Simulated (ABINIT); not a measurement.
**ZrO2 in ABINIT: convergence with smearing width**

Input of the first run (smearing width 0.272 eV); the others differ in this setting and in those tied to it:

Contents of run.abi:

```
# Pseudopotentials
pp_dirpath "./"
pseudos "Zr.upf, O.upf"

# Structure
acell 6.8016465252 6.8016465252 6.8016465252
rprim
     0.0000000000     0.7071067812     0.7071067812
     0.7071067812     0.0000000000     0.7071067812
     0.7071067812     0.7071067812     0.0000000000
ntypat 2
znucl 40 8
natom 3
typat 1 2 2
xred
    -0.0118510000    -0.0039070000     0.0185300000
     0.7556170000     0.7553260000     0.7341640000
     0.2543220000     0.2609010000     0.2334010000
chkprim 0
chksymtnons 0
tolsym 1.0e-6

# Plane-wave basis
ecut 1251.723767 eV

# k points
kptopt 1
ngkpt 5 5 5
nshiftk 1
shiftk 0.0 0.0 0.0

# Exchange and correlation
ixc -116133

# Bands and occupations
nband 16
occopt 7
tsmear 0.272 eV

# SCF cycle
nstep 100
tolvrs 1.0e-10

# Output
iomode 3
prtwf 0
prtden 0
prteig 0
prtebands 0
enunit 1
```

Potentials or basis: PseudoDojo NC SR PBEsol v0.4 stringent.

Run with:

```sh
$ abinit run.abi > log 2>&1
```

The cell isn't the ideal one: atoms moved at random, drawn with an rms of 0.05 Å.

The cell comes from a database or a generator and needn't be the stable form of this composition.

Hardware: 1 thread of Arm Neoverse V2, with other jobs on the host.

```csv
smearing width,"energy less the tightest run, at zero smearing (meV/atom)",SCF cycles,CPU time (s),peak memory (GiB)
0.272 eV,0.00,14,140,0.13
0.2 eV,0.00,14,140,0.13
0.136 eV,0.00,14,140,0.13
0.1 eV,0.00,14,140,0.13
0.05 eV,0.00,13,140,0.13
0.025 eV,0.00,13,140,0.13
0.01 eV,0.00,13,140,0.13
```

Against the tightest run, the energy stays within 1 meV/atom from 0.272 eV on. The tightest run that finished is the yardstick and may itself not be fully converged.

Caveat, for the tightest run too: the k mesh is coarse (spacing up to 0.43 Å⁻¹), so the values aren't converged.
